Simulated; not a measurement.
# C₇H₉F₉GeO₃: single points with varied inputs, part 2 of 2

Gaussian basis; the settings change from run to run. The steps go on from the part before.

## (8) B3LYP5/aug-cc-pVTZ

Options: high accuracy.

in.yaml reads:

```yaml
crystal:
  periodic: [false, false, false]
  atoms:
    - {symbol: C, position_ang: [0.805111, 2.035368, 1.442162]}
    - {symbol: Ge, position_ang: [0.516899, 0.318554, 0.637677]}
    - {symbol: O, position_ang: [-0.543748, 0.250264, -0.790489]}
    - {symbol: C, position_ang: [-1.066391, 1.374059, -1.420940]}
    - {symbol: C, position_ang: [-0.117987, 1.896327, -2.480928]}
    - {symbol: F, position_ang: [-0.635074, 2.969850, -3.083666]}
    - {symbol: F, position_ang: [1.060309, 2.257544, -1.943499]}
    - {symbol: F, position_ang: [0.143580, 0.982338, -3.416829]}
    - {symbol: O, position_ang: [2.073020, -0.353261, 0.138962]}
    - {symbol: C, position_ang: [2.249775, -1.166394, -0.979138]}
    - {symbol: C, position_ang: [1.922049, -2.618089, -0.695331]}
    - {symbol: F, position_ang: [0.622650, -2.784872, -0.400918]}
    - {symbol: F, position_ang: [2.625421, -3.110520, 0.323313]}
    - {symbol: F, position_ang: [2.186126, -3.362275, -1.776537]}
    - {symbol: O, position_ang: [-0.200898, -0.810751, 1.796815]}
    - {symbol: C, position_ang: [-1.461139, -1.376058, 1.624089]}
    - {symbol: C, position_ang: [-2.541296, -0.470606, 2.178329]}
    - {symbol: F, position_ang: [-2.524307, 0.737185, 1.577346]}
    - {symbol: F, position_ang: [-3.750652, -1.000959, 1.974404]}
    - {symbol: F, position_ang: [-2.403692, -0.251666, 3.486066]}
    - {symbol: H, position_ang: [1.466523, 1.897453, 2.297983]}
    - {symbol: H, position_ang: [1.272507, 2.715620, 0.732147]}
    - {symbol: H, position_ang: [-0.142537, 2.444307, 1.791724]}
    - {symbol: H, position_ang: [-1.999731, 1.102899, -1.922346]}
    - {symbol: H, position_ang: [-1.279427, 2.204950, -0.737958]}
    - {symbol: H, position_ang: [1.637427, -0.861502, -1.834275]}
    - {symbol: H, position_ang: [3.302007, -1.127043, -1.273087]}
    - {symbol: H, position_ang: [-1.708792, -1.575060, 0.577063]}
    - {symbol: H, position_ang: [-1.507722, -2.317672, 2.177863]}
basis:
  gaussian: {orbitals: aug-cc-pVTZ}
hamiltonian: {xc: {name: B3LYP5}}
accuracy: high
output: {forces: true}
```

Run with:

```bash
$ dft run in.yaml --threads 11 --pin off --events-out ev --progress --plain --max-ram 110592MiB --backend cuda --devices 0, --max-vram 75GiB
```

The program printed:

```text
Functional definition: B3LYP5
  name "B3LYP5"
  cite "Stephens, Devlin, Chabalowski & Frisch, J. Phys. Chem. 98, 11623 (1994) doi:10.1021/j100096a001"
  cite "Becke, Phys. Rev. A 38, 3098 (1988) doi:10.1103/PhysRevA.38.3098"
  cite "Lee, Yang & Parr, Phys. Rev. B 37, 785 (1988) doi:10.1103/PhysRevB.37.785"
  cite "Vosko, Wilk & Nusair, Can. J. Phys. 58, 1200 (1980) doi:10.1139/p80-159"
  parameter a0 = 0.2
  parameter ax = 0.72
  parameter ac = 0.81
  exchange = (1 - a0 - ax)*slater_x + ax*b88_x + a0*exact_x
  correlation = (1 - ac)*vwn5_c + ac*lyp_c
17640 factors; integrals over basis functions are off by at most 7.1e-8 eV
mean field evaluation 1: about -94491.5670 eV, gradient 1.2e2 eV
mean field evaluation 2: about -94468.5731 eV, gradient 1.7e2 eV
mean field evaluation 4: about -94516.8164 eV, gradient 7.6e0 eV
mean field evaluation 8: about -94517.5933 eV, gradient 6.3e-1 eV
mean field evaluation 16: about -94517.5940 eV, gradient 6.2e-4 eV
mean field -94517.59401803 eV, -3473.4575138364 hartree, gradient 6.9e-8 eV, S^2 0.000000; 0 other end points of the search recorded, 0 dependent functions left out
the calculation of the forces begins
reference -94517.59409609 eV, -3473.4575167051 hartree; 94, 94 occupied and 1046, 1046 virtual orbitals, 17640 factors
Total energy: -94517.59409609 eV, -3473.4575167051 hartree
Atom 0 at     0.805111     2.035368     1.442162 Å, force     0.058948     0.265803     0.142747 eV/Å
Atom 1 at     0.516899     0.318554     0.637677 Å, force     0.076881     0.124603     0.110958 eV/Å
Atom 2 at    -0.543748     0.250264    -0.790489 Å, force    -0.042466    -0.239758    -0.031472 eV/Å
Atom 3 at    -1.066391     1.374059    -1.420940 Å, force    -0.359853     0.245131    -0.079092 eV/Å
Atom 4 at    -0.117987     1.896327    -2.480928 Å, force    -0.206115    -0.088605     0.175484 eV/Å
Atom 5 at    -0.635074     2.969850    -3.083666 Å, force    -0.197854     0.423792    -0.245372 eV/Å
Atom 6 at     1.060309     2.257544    -1.943499 Å, force     0.442326     0.159574     0.175900 eV/Å
Atom 7 at     0.143580     0.982338    -3.416829 Å, force     0.094859    -0.337004    -0.375797 eV/Å
Atom 8 at     2.073020    -0.353261     0.138962 Å, force     0.172604     0.116604     0.182546 eV/Å
Atom 9 at     2.249775    -1.166394    -0.979138 Å, force     0.190476    -0.031743    -0.399476 eV/Å
Atom 10 at     1.922049    -2.618089    -0.695331 Å, force     0.091042     0.268631    -0.064204 eV/Å
Atom 11 at     0.622650    -2.784872    -0.400918 Å, force    -0.480473    -0.095313     0.099973 eV/Å
Atom 12 at     2.625421    -3.110520     0.323313 Å, force     0.278452    -0.207823     0.386960 eV/Å
Atom 13 at     2.186126    -3.362275    -1.776537 Å, force     0.102414    -0.303795    -0.418908 eV/Å
Atom 14 at    -0.200898    -0.810751     1.796815 Å, force     0.209228    -0.036598     0.181281 eV/Å
Atom 15 at    -1.461139    -1.376058     1.624089 Å, force    -0.229206    -0.377460    -0.084551 eV/Å
Atom 16 at    -2.541296    -0.470606     2.178329 Å, force     0.190366    -0.202090    -0.086728 eV/Å
Atom 17 at    -2.524307     0.737185     1.577346 Å, force    -0.026963     0.450905    -0.208783 eV/Å
Atom 18 at    -3.750652    -1.000959     1.974404 Å, force    -0.480344    -0.203169    -0.074044 eV/Å
Atom 19 at    -2.403692    -0.251666     3.486066 Å, force     0.036139     0.081465     0.512832 eV/Å
Atom 20 at     1.466523     1.897453     2.297983 Å, force    -0.030688     0.022932    -0.036435 eV/Å
Atom 21 at     1.272507     2.715620     0.732147 Å, force    -0.024208    -0.026461     0.057008 eV/Å
Atom 22 at    -0.142537     2.444307     1.791724 Å, force     0.066488    -0.002040    -0.012586 eV/Å
Atom 23 at    -1.999731     1.102899    -1.922346 Å, force     0.038056     0.017367     0.030496 eV/Å
Atom 24 at    -1.279427     2.204950    -0.737958 Å, force    -0.001270    -0.055159    -0.039895 eV/Å
Atom 25 at     1.637427    -0.861502    -1.834275 Å, force     0.056124    -0.014759     0.053052 eV/Å
Atom 26 at     3.302007    -1.127043    -1.273087 Å, force    -0.052148     0.007569     0.008280 eV/Å
Atom 27 at    -1.708792    -1.575060     0.577063 Å, force     0.022648    -0.003725     0.073524 eV/Å
Atom 28 at    -1.507722    -2.317672     2.177863 Å, force     0.004537     0.041124    -0.033697 eV/Å
Dipole moment:    -0.062985     0.464257    -0.042610 e Å
```

Run time: 45 s. Hardware: 1 × H100 with 11 threads, shared host; peak host memory 6.5 GiB.

Largest force 0.528 eV/Å, dipole 2.26 D.

## (9) B2PLYP/ANO-RCC-VTZP

Set apart from the defaults: charge +1, multiplicity 2, coordinates scaled by 0.92.

in.yaml reads:

```yaml
crystal:
  periodic: [false, false, false]
  atoms:
    - {symbol: C, position_ang: [0.740702, 1.872539, 1.326789]}
    - {symbol: Ge, position_ang: [0.475547, 0.293069, 0.586663]}
    - {symbol: O, position_ang: [-0.500248, 0.230243, -0.727250]}
    - {symbol: C, position_ang: [-0.981080, 1.264134, -1.307265]}
    - {symbol: C, position_ang: [-0.108548, 1.744621, -2.282454]}
    - {symbol: F, position_ang: [-0.584268, 2.732262, -2.836972]}
    - {symbol: F, position_ang: [0.975484, 2.076941, -1.788019]}
    - {symbol: F, position_ang: [0.132094, 0.903751, -3.143483]}
    - {symbol: O, position_ang: [1.907178, -0.325000, 0.127845]}
    - {symbol: C, position_ang: [2.069793, -1.073082, -0.900807]}
    - {symbol: C, position_ang: [1.768285, -2.408642, -0.639704]}
    - {symbol: F, position_ang: [0.572838, -2.562082, -0.368845]}
    - {symbol: F, position_ang: [2.415387, -2.861678, 0.297448]}
    - {symbol: F, position_ang: [2.011236, -3.093293, -1.634414]}
    - {symbol: O, position_ang: [-0.184826, -0.745891, 1.653070]}
    - {symbol: C, position_ang: [-1.344248, -1.265973, 1.494162]}
    - {symbol: C, position_ang: [-2.337992, -0.432958, 2.004063]}
    - {symbol: F, position_ang: [-2.322363, 0.678210, 1.451158]}
    - {symbol: F, position_ang: [-3.450600, -0.920882, 1.816452]}
    - {symbol: F, position_ang: [-2.211397, -0.231533, 3.207180]}
    - {symbol: H, position_ang: [1.349201, 1.745657, 2.114144]}
    - {symbol: H, position_ang: [1.170706, 2.498370, 0.673575]}
    - {symbol: H, position_ang: [-0.131134, 2.248763, 1.648386]}
    - {symbol: H, position_ang: [-1.839752, 1.014667, -1.768558]}
    - {symbol: H, position_ang: [-1.177073, 2.028554, -0.678921]}
    - {symbol: H, position_ang: [1.506433, -0.792582, -1.687533]}
    - {symbol: H, position_ang: [3.037847, -1.036880, -1.171240]}
    - {symbol: H, position_ang: [-1.572089, -1.449055, 0.530898]}
    - {symbol: H, position_ang: [-1.387104, -2.132258, 2.003634]}
basis:
  gaussian: {orbitals: ANO-RCC-VTZP}
total_charge: 1
magnetization: {spin_polarized: true, initial_magnetization: 1}
hamiltonian: {xc: {name: B2PLYP}}
```

Same command.

The program printed (excerpt; [...] marks lines left out):

```text
Functional definition: B2PLYP
  name "B2PLYP"
  cite "Grimme, J. Chem. Phys. 124, 034108 (2006) doi:10.1063/1.2148954"
  cite "Becke, Phys. Rev. A 38, 3098 (1988) doi:10.1103/PhysRevA.38.3098"
  cite "Lee, Yang & Parr, Phys. Rev. B 37, 785 (1988) doi:10.1103/PhysRevB.37.785"
[...]
4436 factors; integrals over basis functions are off by at most 9.7e-4 eV
[...]
mean field -95069.83149112 eV, -3493.7518666525 hartree, gradient 3.7e-6 eV, S^2 0.759367; 6 other end points of the search recorded, 0 dependent functions left out
28 core orbitals not correlated: weight in the atoms' cores, before any rotation towards them, 1.000 or more for the frozen orbitals, at most 0.000 for the correlated occupied ones
reference -95069.83179315 eV, -3493.7518777518 hartree; 66, 65 occupied and 645, 646 virtual orbitals, 4436 factors
second order -145.93679994 eV of doubles, -0.00000000 eV of singles
Total energy: -95109.23472913 eV, -3495.1999089409 hartree
Relativity: scalar
```

Wall time 45 s (1 × H100 with 11 threads, shared host); peak host memory 10 GiB.

⟨S²⟩ 0.759.

## (10) B3LYP/STO-3G

Set apart from the defaults: unrestricted orbitals, finite nuclei, the search for lower states set to off.

in.yaml reads:

```yaml
crystal:
  periodic: [false, false, false]
  atoms:
    - {symbol: C, position_ang: [0.805111, 2.035368, 1.442162]}
    - {symbol: Ge, position_ang: [0.516899, 0.318554, 0.637677]}
    - {symbol: O, position_ang: [-0.543748, 0.250264, -0.790489]}
    - {symbol: C, position_ang: [-1.066391, 1.374059, -1.420940]}
    - {symbol: C, position_ang: [-0.117987, 1.896327, -2.480928]}
    - {symbol: F, position_ang: [-0.635074, 2.969850, -3.083666]}
    - {symbol: F, position_ang: [1.060309, 2.257544, -1.943499]}
    - {symbol: F, position_ang: [0.143580, 0.982338, -3.416829]}
    - {symbol: O, position_ang: [2.073020, -0.353261, 0.138962]}
    - {symbol: C, position_ang: [2.249775, -1.166394, -0.979138]}
    - {symbol: C, position_ang: [1.922049, -2.618089, -0.695331]}
    - {symbol: F, position_ang: [0.622650, -2.784872, -0.400918]}
    - {symbol: F, position_ang: [2.625421, -3.110520, 0.323313]}
    - {symbol: F, position_ang: [2.186126, -3.362275, -1.776537]}
    - {symbol: O, position_ang: [-0.200898, -0.810751, 1.796815]}
    - {symbol: C, position_ang: [-1.461139, -1.376058, 1.624089]}
    - {symbol: C, position_ang: [-2.541296, -0.470606, 2.178329]}
    - {symbol: F, position_ang: [-2.524307, 0.737185, 1.577346]}
    - {symbol: F, position_ang: [-3.750652, -1.000959, 1.974404]}
    - {symbol: F, position_ang: [-2.403692, -0.251666, 3.486066]}
    - {symbol: H, position_ang: [1.466523, 1.897453, 2.297983]}
    - {symbol: H, position_ang: [1.272507, 2.715620, 0.732147]}
    - {symbol: H, position_ang: [-0.142537, 2.444307, 1.791724]}
    - {symbol: H, position_ang: [-1.999731, 1.102899, -1.922346]}
    - {symbol: H, position_ang: [-1.279427, 2.204950, -0.737958]}
    - {symbol: H, position_ang: [1.637427, -0.861502, -1.834275]}
    - {symbol: H, position_ang: [3.302007, -1.127043, -1.273087]}
    - {symbol: H, position_ang: [-1.708792, -1.575060, 0.577063]}
    - {symbol: H, position_ang: [-1.507722, -2.317672, 2.177863]}
basis:
  gaussian: {orbitals: STO-3G, nuclear_model: gaussian}
magnetization: {spin_polarized: true, initial_magnetization: 0}
hamiltonian: {xc: {name: B3LYP}}
scf: {lower_state_search: off}
```

Run with:

```bash
$ dft run in.yaml --threads 11 --pin off --events-out ev --progress --plain --max-ram 110592MiB --backend cpu
```

The program printed (excerpt; [...] marks lines left out):

```text
Functional definition: B3LYP
  name "B3LYP"
  cite "Stephens, Devlin, Chabalowski & Frisch, J. Phys. Chem. 98, 11623 (1994) doi:10.1021/j100096a001"
  cite "Becke, Phys. Rev. A 38, 3098 (1988) doi:10.1103/PhysRevA.38.3098"
  cite "Lee, Yang & Parr, Phys. Rev. B 37, 785 (1988) doi:10.1103/PhysRevB.37.785"
  cite "Vosko, Wilk & Nusair, Can. J. Phys. 58, 1200 (1980) doi:10.1139/p80-159"
[...]
1751 factors; integrals over basis functions are off by at most 3.7e-5 eV
[...]
mean field -93332.30169441 eV, -3429.8988243633 hartree, gradient 3.0e-6 eV, S^2 0.000000; 0 other end points of the search recorded, 0 dependent functions left out
reference -93332.30198990 eV, -3429.8988352224 hartree; 94, 94 occupied and 28, 28 virtual orbitals, 1751 factors
Total energy: -93332.30198990 eV, -3429.8988352224 hartree
Checks for a lower state left out: stability, starts, cluster_reference, orbital_swaps, neighbouring_geometries, increment
```

It took 3.7 s on 11 threads, shared host.

⟨S²⟩ 0.000.

## (11) All runs side by side

| level | charge | multiplicity | geometry | functions | energy (eV) | time |
| --- | --- | --- | --- | --- | --- | --- |
| BHLYP/def2-TZVPD | 0 | 1 | relaxed | 874 | -94519.618 | 4.7 s |
| SPW92/cc-pVTZ-DK | 0 | 3 | scaled, point charge | 739 | -93814.454 | 21 s |
| r2SCAN/def2-TZVPP | 0 | 1 | relaxed | 763 | -94519.523 | 4.5 s |
| wB97X-V/def2-TZVPD | 0 | 1 | relaxed | 874 | -94519.796 | 11 s |
| r2SCANh/6-31G* | 0 | 3 | shaken | 338 | -94457.034 | 3.3 min |
| wB97M-V/x2c-TZVPPall | 0 | 1 | relaxed | 763 | -95143.248 | 14 s |
| B3LYP5/aug-cc-pVTZ | 0 | 1 | relaxed | 1140 | -94517.594 | 45 s |
| B2PLYP/ANO-RCC-VTZP | 1 | 2 | scaled | 739 | -95109.235 | 45 s |
| B3LYP/STO-3G | 0 | 1 | relaxed | 122 | -93332.302 | 3.7 s |

## (12) Outcome

This closing draws on all 2 parts.

| quantity | value |
| --- | --- |
| runs | 9 |
| quickest | B3LYP/STO-3G, 3.7 s |
| slowest | r2SCANh/6-31G*, 3.3 min |
| spread of total energies, same state and geometry | 1810.9 eV |
| dipole, same state and geometry | 2.20 to 2.29 D |

What this shows: Run time spans a factor of 54, from B3LYP/STO-3G to r2SCANh/6-31G*. The jobs differ in tasks and options as well as level. Total energies at one charge and spin differ by 1811 eV between levels, so only differences within one level mean anything. Some of these runs are scalar-relativistic and others not, which shifts the totals of all-electron atoms past neon by eV; core potentials, where a basis has them, take the core out of the total altogether. At the PBE0-D4/def2-TZVP geometry and in the same state, runs without warnings or point charges leave forces up to 0.53 eV/Å (B3LYP5/aug-cc-pVTZ). At that geometry and state the dipole changes by 4 % between the lowest and highest value.

Hardware used for the timed runs behind this: 11 threads (processor not recorded), plus one NVIDIA H100 GPU for 7 of the runs. The program was a development build.
